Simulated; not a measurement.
# RuH (doublet): PBE, r2SCAN, PBE0, B3LYP, wB97M-V, B2PLYP, RPA-PBE over vertical spin and charge gaps, def2-SVP, part 2 of 3


### 13 PBE0, charge 1, triplet

in.yaml reads:

```yaml
crystal:
  periodic: [false, false, false]
  atoms:
    - {symbol: Ru, position_ang: [0.000000, 0.000000, 0.000000]}
    - {symbol: H, position_ang: [0.000000, 0.000000, 1.581600]}
basis:
  gaussian: {orbitals: def2-SVP}
total_charge: 1
magnetization: {spin_polarized: true, initial_magnetization: 2}
hamiltonian: {xc: {name: PBE0}}
output: {orbitals: {seedname: orbitals}}
```

Run with:

```
$ dft run in.yaml --threads 1 --pin off --events-out ev --progress --plain --max-ram 4096MiB --backend cpu
```

The program printed, shortened:

```text
Functional definition: PBE0
  name "PBE0"
  cite "Adamo & Barone, J. Chem. Phys. 110, 6158 (1999) doi:10.1063/1.478522"
  cite "Perdew, Burke & Ernzerhof, Phys. Rev. Lett. 77, 3865 (1996) doi:10.1103/PhysRevLett.77.3865"
  parent pbe
[...]
383 factors; integrals over basis functions are off by at most 1.2e-3 eV
[...]
mean field -2586.74334274 eV, -95.0610644879 hartree, gradient 5.9e-6 eV, S^2 2.042507; 8 other end points of the search recorded, 0 dependent functions left out
reference -2586.74336085 eV, -95.0610651537 hartree; 9, 7 occupied and 27, 29 virtual orbitals, 383 factors
Total energy: -2586.74336085 eV, -95.0610651537 hartree
```

Wall time 3.3 s (1 thread of AMD EPYC 7R13, shared host).

From the report: ⟨S²⟩ of the determinant 2.043 (pure triplet: 2.00).

From charge 0, doublet: +177.0 kcal/mol.

### 14 B3LYP, charge 0, doublet

in.yaml reads:

```yaml
crystal:
  periodic: [false, false, false]
  atoms:
    - {symbol: Ru, position_ang: [0.000000, 0.000000, 0.000000]}
    - {symbol: H, position_ang: [0.000000, 0.000000, 1.581600]}
basis:
  gaussian: {orbitals: def2-SVP}
magnetization: {spin_polarized: true, initial_magnetization: 1}
hamiltonian: {xc: {name: B3LYP}}
```

Same command.

The program printed, shortened:

```text
Functional definition: B3LYP
  name "B3LYP"
  cite "Stephens, Devlin, Chabalowski & Frisch, J. Phys. Chem. 98, 11623 (1994) doi:10.1021/j100096a001"
  cite "Becke, Phys. Rev. A 38, 3098 (1988) doi:10.1103/PhysRevA.38.3098"
  cite "Lee, Yang & Parr, Phys. Rev. B 37, 785 (1988) doi:10.1103/PhysRevB.37.785"
  cite "Vosko, Wilk & Nusair, Can. J. Phys. 58, 1200 (1980) doi:10.1139/p80-159"
[...]
383 factors; integrals over basis functions are off by at most 1.2e-3 eV
[...]
mean field -2595.85505527 eV, -95.3959137476 hartree, gradient 1.0e-5 eV, S^2 1.697171; 8 other end points of the search recorded, 0 dependent functions left out
reference -2595.85523988 eV, -95.3959205316 hartree; 9, 8 occupied and 27, 28 virtual orbitals, 383 factors
Total energy: -2595.85523988 eV, -95.3959205316 hartree
```

Run time: 5.5 s. Hardware: 1 thread of AMD EPYC 7R13, shared host.

From the report: ⟨S²⟩ of the determinant 1.697 (pure doublet: 0.75). The determinant is far from a pure spin state, so its energy mixes those of several spin states (harmless only where they are near-degenerate, as at dissociation).

### 15 B3LYP, charge 0, quartet

in.yaml: that of step 14 with these lines changed.

```diff
@@ -7,3 +7,3 @@
   gaussian: {orbitals: def2-SVP}
-magnetization: {spin_polarized: true, initial_magnetization: 1}
+magnetization: {spin_polarized: true, initial_magnetization: 3}
 hamiltonian: {xc: {name: B3LYP}}
```

Same command.

The program printed, shortened:

```text
Functional definition: B3LYP
  name "B3LYP"
  cite "Stephens, Devlin, Chabalowski & Frisch, J. Phys. Chem. 98, 11623 (1994) doi:10.1021/j100096a001"
  cite "Becke, Phys. Rev. A 38, 3098 (1988) doi:10.1103/PhysRevA.38.3098"
  cite "Lee, Yang & Parr, Phys. Rev. B 37, 785 (1988) doi:10.1103/PhysRevB.37.785"
  cite "Vosko, Wilk & Nusair, Can. J. Phys. 58, 1200 (1980) doi:10.1139/p80-159"
[...]
383 factors; integrals over basis functions are off by at most 1.2e-3 eV
[...]
mean field -2596.46593228 eV, -95.4183630636 hartree, gradient 7.1e-6 eV, S^2 3.762065; 8 other end points of the search recorded, 0 dependent functions left out
reference -2596.46611726 eV, -95.4183698615 hartree; 10, 7 occupied and 26, 29 virtual orbitals, 383 factors
Total energy: -2596.46611726 eV, -95.4183698615 hartree
```

Wall time 3.5 s (1 thread of AMD EPYC 7R13, shared host).

From the report: ⟨S²⟩ of the determinant 3.762 (pure quartet: 3.75).

From charge 0, doublet: -14.1 kcal/mol.

### 16 B3LYP, charge 1, singlet

in.yaml: that of step 15 with these lines changed.

```diff
@@ -7,3 +7,4 @@
   gaussian: {orbitals: def2-SVP}
-magnetization: {spin_polarized: true, initial_magnetization: 3}
+total_charge: 1
+magnetization: {spin_polarized: true, initial_magnetization: 0}
 hamiltonian: {xc: {name: B3LYP}}
```

Launched as before.

The program printed, shortened:

```text
Functional definition: B3LYP
  name "B3LYP"
  cite "Stephens, Devlin, Chabalowski & Frisch, J. Phys. Chem. 98, 11623 (1994) doi:10.1021/j100096a001"
  cite "Becke, Phys. Rev. A 38, 3098 (1988) doi:10.1103/PhysRevA.38.3098"
  cite "Lee, Yang & Parr, Phys. Rev. B 37, 785 (1988) doi:10.1103/PhysRevB.37.785"
  cite "Vosko, Wilk & Nusair, Can. J. Phys. 58, 1200 (1980) doi:10.1139/p80-159"
[...]
383 factors; integrals over basis functions are off by at most 1.2e-3 eV
[...]
mean field -2587.61964718 eV, -95.0932680822 hartree, gradient 2.5e-6 eV, S^2 1.190976; 9 other end points of the search recorded, 0 dependent functions left out
reference -2587.61981552 eV, -95.0932742686 hartree; 8, 8 occupied and 28, 28 virtual orbitals, 383 factors
Total energy: -2587.61981552 eV, -95.0932742686 hartree
```

Run time: 4.6 s. Hardware: 1 thread of AMD EPYC 7R13, shared host.

From the report: ⟨S²⟩ of the determinant 1.191 (pure singlet: 0.00). The determinant is far from a pure spin state, so its energy mixes those of several spin states (harmless only where they are near-degenerate, as at dissociation).

From charge 0, doublet: +189.9 kcal/mol.

### 17 B3LYP, charge 1, triplet

in.yaml: that of step 16 with these lines changed.

```diff
@@ -8,3 +8,3 @@
 total_charge: 1
-magnetization: {spin_polarized: true, initial_magnetization: 0}
+magnetization: {spin_polarized: true, initial_magnetization: 2}
 hamiltonian: {xc: {name: B3LYP}}
```

The command is unchanged.

The program printed, shortened:

```text
Functional definition: B3LYP
  name "B3LYP"
  cite "Stephens, Devlin, Chabalowski & Frisch, J. Phys. Chem. 98, 11623 (1994) doi:10.1021/j100096a001"
  cite "Becke, Phys. Rev. A 38, 3098 (1988) doi:10.1103/PhysRevA.38.3098"
  cite "Lee, Yang & Parr, Phys. Rev. B 37, 785 (1988) doi:10.1103/PhysRevB.37.785"
  cite "Vosko, Wilk & Nusair, Can. J. Phys. 58, 1200 (1980) doi:10.1139/p80-159"
[...]
383 factors; integrals over basis functions are off by at most 1.2e-3 eV
[...]
mean field -2588.02893545 eV, -95.1083091489 hartree, gradient 6.2e-6 eV, S^2 2.031961; 8 other end points of the search recorded, 0 dependent functions left out
reference -2588.02909599 eV, -95.1083150485 hartree; 9, 7 occupied and 27, 29 virtual orbitals, 383 factors
Total energy: -2588.02909599 eV, -95.1083150485 hartree
```

It took 4.3 s on 1 thread of AMD EPYC 7R13, shared host.

From the report: ⟨S²⟩ of the determinant 2.032 (pure triplet: 2.00).

From charge 0, doublet: +180.5 kcal/mol.

### 18 wB97M-V, charge 0, doublet

in.yaml reads:

```yaml
crystal:
  periodic: [false, false, false]
  atoms:
    - {symbol: Ru, position_ang: [0.000000, 0.000000, 0.000000]}
    - {symbol: H, position_ang: [0.000000, 0.000000, 1.581600]}
basis:
  gaussian: {orbitals: def2-SVP}
magnetization: {spin_polarized: true, initial_magnetization: 1}
hamiltonian: {xc: {name: wB97M-V}}
output: {forces: true, orbitals: {seedname: orbitals}}
```

Same command.

The program printed:

```text
Functional definition: wB97M-V
  name "wB97M-V"
  cite "Mardirossian & Head-Gordon, J. Chem. Phys. 144, 214110 (2016) doi:10.1063/1.4952647"
  cite "Becke, J. Chem. Phys. 107, 8554 (1997) doi:10.1063/1.475007"
  cite "Vydrov & Van Voorhis, J. Chem. Phys. 133, 244103 (2010) doi:10.1063/1.3521275"
  # Of w^i u^j: cxij and so on, Table III.
  parameter omega = 0.3/bohr
  parameter cx = 0.15
  parameter cx01 = 1.007
  parameter cx10 = 0.259
  parameter css00 = 0.443
  parameter css04 = -1.437
  parameter css10 = -4.535
  parameter css20 = -3.390
  parameter css43 = 4.278
  parameter cos00 = 1.000
  parameter cos10 = 1.358
  parameter cos20 = 2.924
  parameter cos21 = -8.812
  parameter cos60 = -1.390
  parameter cos61 = 9.142
  parameter b = 6.0
  parameter c = 0.01
  gx(w, u) = 1 - cx + cx01*u + cx10*w
  gss(w, u) = css00 + css04*u^4 + css10*w + css20*w^2 + css43*w^4*u^3
  gos(w, u) = cos00 + cos10*w + (cos20 + cos21*u)*w^2 + (cos60 + cos61*u)*w^6
  exchange = spin_sum(e_x_unif_sr(omega)*gx(b97_w, b97_u_x)) + cx*exact_x_sr(omega) + exact_x_lr(omega)
  correlation = spin_sum(e_c_pw_mod_same_spin*gss(b97_w, b97_u_same))
      + integral(e_c_pw_mod_opposite_spin*gos(b97_w_opposite, b97_u_opposite)) + vv10(b, c)
383 factors; integrals over basis functions are off by at most 1.2e-3 eV
100 factors; integrals over basis functions are off by at most 2.1e-5 eV
mean field evaluation 1: about -2588.9318 eV, gradient 2.3e1 eV
mean field evaluation 2: about -2588.8167 eV, gradient 2.6e1 eV
mean field evaluation 4: about -2591.8562 eV, gradient 6.8e-1 eV
mean field evaluation 8: about -2591.8844 eV, gradient 8.5e-2 eV
mean field evaluation 16: about -2591.8849 eV, gradient 1.0e-3 eV
mean field evaluation 32: about -2592.1127 eV, gradient 2.9e-2 eV
mean field evaluation 64: about -2592.1019 eV, gradient 4.1e-1 eV
mean field evaluation 96: about -2592.1018 eV, gradient 7.2e-1 eV
mean field -2592.11381645 eV, -95.2584257568 hartree, gradient 6.7e-7 eV, S^2 1.643131; 10 other end points of the search recorded, 0 dependent functions left out
the calculation of the forces begins
reference -2592.11385950 eV, -95.2584273387 hartree; 9, 8 occupied and 27, 28 virtual orbitals, 383 factors
Total energy: -2592.11385950 eV, -95.2584273387 hartree
Atom 0 at     0.000000     0.000000     0.000000 Å, force     0.000000    -0.000000    -0.131244 eV/Å
Atom 1 at     0.000000     0.000000     1.581600 Å, force    -0.000000    -0.000000     0.131244 eV/Å
Dipole moment:     0.003087    -0.000000    -0.528096 e Å
```

Run time: 52 s. Hardware: 1 thread of AMD EPYC 7R13, shared host.

From the report: ⟨S²⟩ of the determinant 1.643 (pure doublet: 0.75). The determinant is far from a pure spin state, so its energy mixes those of several spin states (harmless only where they are near-degenerate, as at dissociation).

### 19 wB97M-V, charge 0, quartet

in.yaml reads:

```yaml
crystal:
  periodic: [false, false, false]
  atoms:
    - {symbol: Ru, position_ang: [0.000000, 0.000000, 0.000000]}
    - {symbol: H, position_ang: [0.000000, 0.000000, 1.581600]}
basis:
  gaussian: {orbitals: def2-SVP}
magnetization: {spin_polarized: true, initial_magnetization: 3}
hamiltonian: {xc: {name: wB97M-V}}
output: {orbitals: {seedname: orbitals}}
```

Same command.

The program printed, shortened:

```text
Functional definition: wB97M-V
  name "wB97M-V"
  cite "Mardirossian & Head-Gordon, J. Chem. Phys. 144, 214110 (2016) doi:10.1063/1.4952647"
  cite "Becke, J. Chem. Phys. 107, 8554 (1997) doi:10.1063/1.475007"
  cite "Vydrov & Van Voorhis, J. Chem. Phys. 133, 244103 (2010) doi:10.1063/1.3521275"
  # Of w^i u^j: cxij and so on, Table III.
[...]
  gx(w, u) = 1 - cx + cx01*u + cx10*w
[...]
383 factors; integrals over basis functions are off by at most 1.2e-3 eV
100 factors; integrals over basis functions are off by at most 2.1e-5 eV
[...]
mean field -2592.75414674 eV, -95.2819574610 hartree, gradient 2.7e-6 eV, S^2 3.759267; 8 other end points of the search recorded, 0 dependent functions left out
reference -2592.75418768 eV, -95.2819589654 hartree; 10, 7 occupied and 26, 29 virtual orbitals, 383 factors
Total energy: -2592.75418768 eV, -95.2819589654 hartree
```

It took 23 s on 1 thread of AMD EPYC 7R13, shared host.

From the report: ⟨S²⟩ of the determinant 3.759 (pure quartet: 3.75).

From charge 0, doublet: -14.8 kcal/mol.

### 20 wB97M-V, charge 1, singlet

in.yaml: that of step 19 with these lines changed.

```diff
@@ -7,3 +7,4 @@
   gaussian: {orbitals: def2-SVP}
-magnetization: {spin_polarized: true, initial_magnetization: 3}
+total_charge: 1
+magnetization: {spin_polarized: true, initial_magnetization: 0}
 hamiltonian: {xc: {name: wB97M-V}}
```

Same command.

The program printed, shortened:

```text
Functional definition: wB97M-V
  name "wB97M-V"
  cite "Mardirossian & Head-Gordon, J. Chem. Phys. 144, 214110 (2016) doi:10.1063/1.4952647"
  cite "Becke, J. Chem. Phys. 107, 8554 (1997) doi:10.1063/1.475007"
  cite "Vydrov & Van Voorhis, J. Chem. Phys. 133, 244103 (2010) doi:10.1063/1.3521275"
  # Of w^i u^j: cxij and so on, Table III.
[...]
  gx(w, u) = 1 - cx + cx01*u + cx10*w
[...]
383 factors; integrals over basis functions are off by at most 1.2e-3 eV
100 factors; integrals over basis functions are off by at most 2.1e-5 eV
[...]
mean field -2584.20089104 eV, -94.9676311116 hartree, gradient 9.6e-6 eV, S^2 1.023659; 10 other end points of the search recorded, 0 dependent functions left out
reference -2584.20092467 eV, -94.9676323472 hartree; 8, 8 occupied and 28, 28 virtual orbitals, 383 factors
Total energy: -2584.20092467 eV, -94.9676323472 hartree
```

It took 28 s on 1 thread of AMD EPYC 7R13, shared host.

From the report: ⟨S²⟩ of the determinant 1.024 (pure singlet: 0.00). The determinant is far from a pure spin state, so its energy mixes those of several spin states (harmless only where they are near-degenerate, as at dissociation).

From charge 0, doublet: +182.5 kcal/mol.

### 21 wB97M-V, charge 1, triplet

in.yaml: that of step 20 with these lines changed.

```diff
@@ -8,3 +8,3 @@
 total_charge: 1
-magnetization: {spin_polarized: true, initial_magnetization: 0}
+magnetization: {spin_polarized: true, initial_magnetization: 2}
 hamiltonian: {xc: {name: wB97M-V}}
```

Same command.

The program printed, shortened:

```text
Functional definition: wB97M-V
  name "wB97M-V"
  cite "Mardirossian & Head-Gordon, J. Chem. Phys. 144, 214110 (2016) doi:10.1063/1.4952647"
  cite "Becke, J. Chem. Phys. 107, 8554 (1997) doi:10.1063/1.475007"
  cite "Vydrov & Van Voorhis, J. Chem. Phys. 133, 244103 (2010) doi:10.1063/1.3521275"
  # Of w^i u^j: cxij and so on, Table III.
[...]
  gx(w, u) = 1 - cx + cx01*u + cx10*w
[...]
383 factors; integrals over basis functions are off by at most 1.2e-3 eV
100 factors; integrals over basis functions are off by at most 2.1e-5 eV
[...]
mean field -2584.70898010 eV, -94.9863030400 hartree, gradient 6.1e-6 eV, S^2 2.041506; 8 other end points of the search recorded, 0 dependent functions left out
reference -2584.70901346 eV, -94.9863042659 hartree; 9, 7 occupied and 27, 29 virtual orbitals, 383 factors
Total energy: -2584.70901346 eV, -94.9863042659 hartree
```

It took 11 s on 1 thread of AMD EPYC 7R13, shared host.

From the report: ⟨S²⟩ of the determinant 2.042 (pure triplet: 2.00).

From charge 0, doublet: +170.8 kcal/mol.

### 22 B2PLYP, charge 0, doublet

in.yaml reads:

```yaml
crystal:
  periodic: [false, false, false]
  atoms:
    - {symbol: Ru, position_ang: [0.000000, 0.000000, 0.000000]}
    - {symbol: H, position_ang: [0.000000, 0.000000, 1.581600]}
basis:
  gaussian: {orbitals: def2-SVP}
magnetization: {spin_polarized: true, initial_magnetization: 1}
hamiltonian: {xc: {name: B2PLYP}}
correlation: {electrons: outside_noble_gas}
```

The command is unchanged.

The program printed, shortened:

```text
Functional definition: B2PLYP
  name "B2PLYP"
  cite "Grimme, J. Chem. Phys. 124, 034108 (2006) doi:10.1063/1.2148954"
  cite "Becke, Phys. Rev. A 38, 3098 (1988) doi:10.1103/PhysRevA.38.3098"
  cite "Lee, Yang & Parr, Phys. Rev. B 37, 785 (1988) doi:10.1103/PhysRevB.37.785"
[...]
383 factors; integrals over basis functions are off by at most 1.2e-3 eV
[...]
mean field -2587.43631034 eV, -95.0865305778 hartree, gradient 4.5e-6 eV, S^2 1.711983; 9 other end points of the search recorded, 0 dependent functions left out
4 core orbitals not correlated: weight in the atoms' cores, before any rotation towards them, 1.000 or more for the frozen orbitals, at most 0.000 for the correlated occupied ones
reference -2587.43642660 eV, -95.0865348502 hartree; 5, 4 occupied and 27, 28 virtual orbitals, 383 factors
second order -5.66653491 eV of doubles, -0.00000000 eV of singles
Total energy: -2588.96639103 eV, -95.1427600058 hartree
```

Run time: 6 s. Hardware: 1 thread of AMD EPYC 7R13, shared host.

From the report: ⟨S²⟩ of the determinant 1.712 (pure doublet: 0.75). The determinant is far from a pure spin state, so its energy mixes those of several spin states (harmless only where they are near-degenerate, as at dissociation).

(Continued in part 3 of 3.)
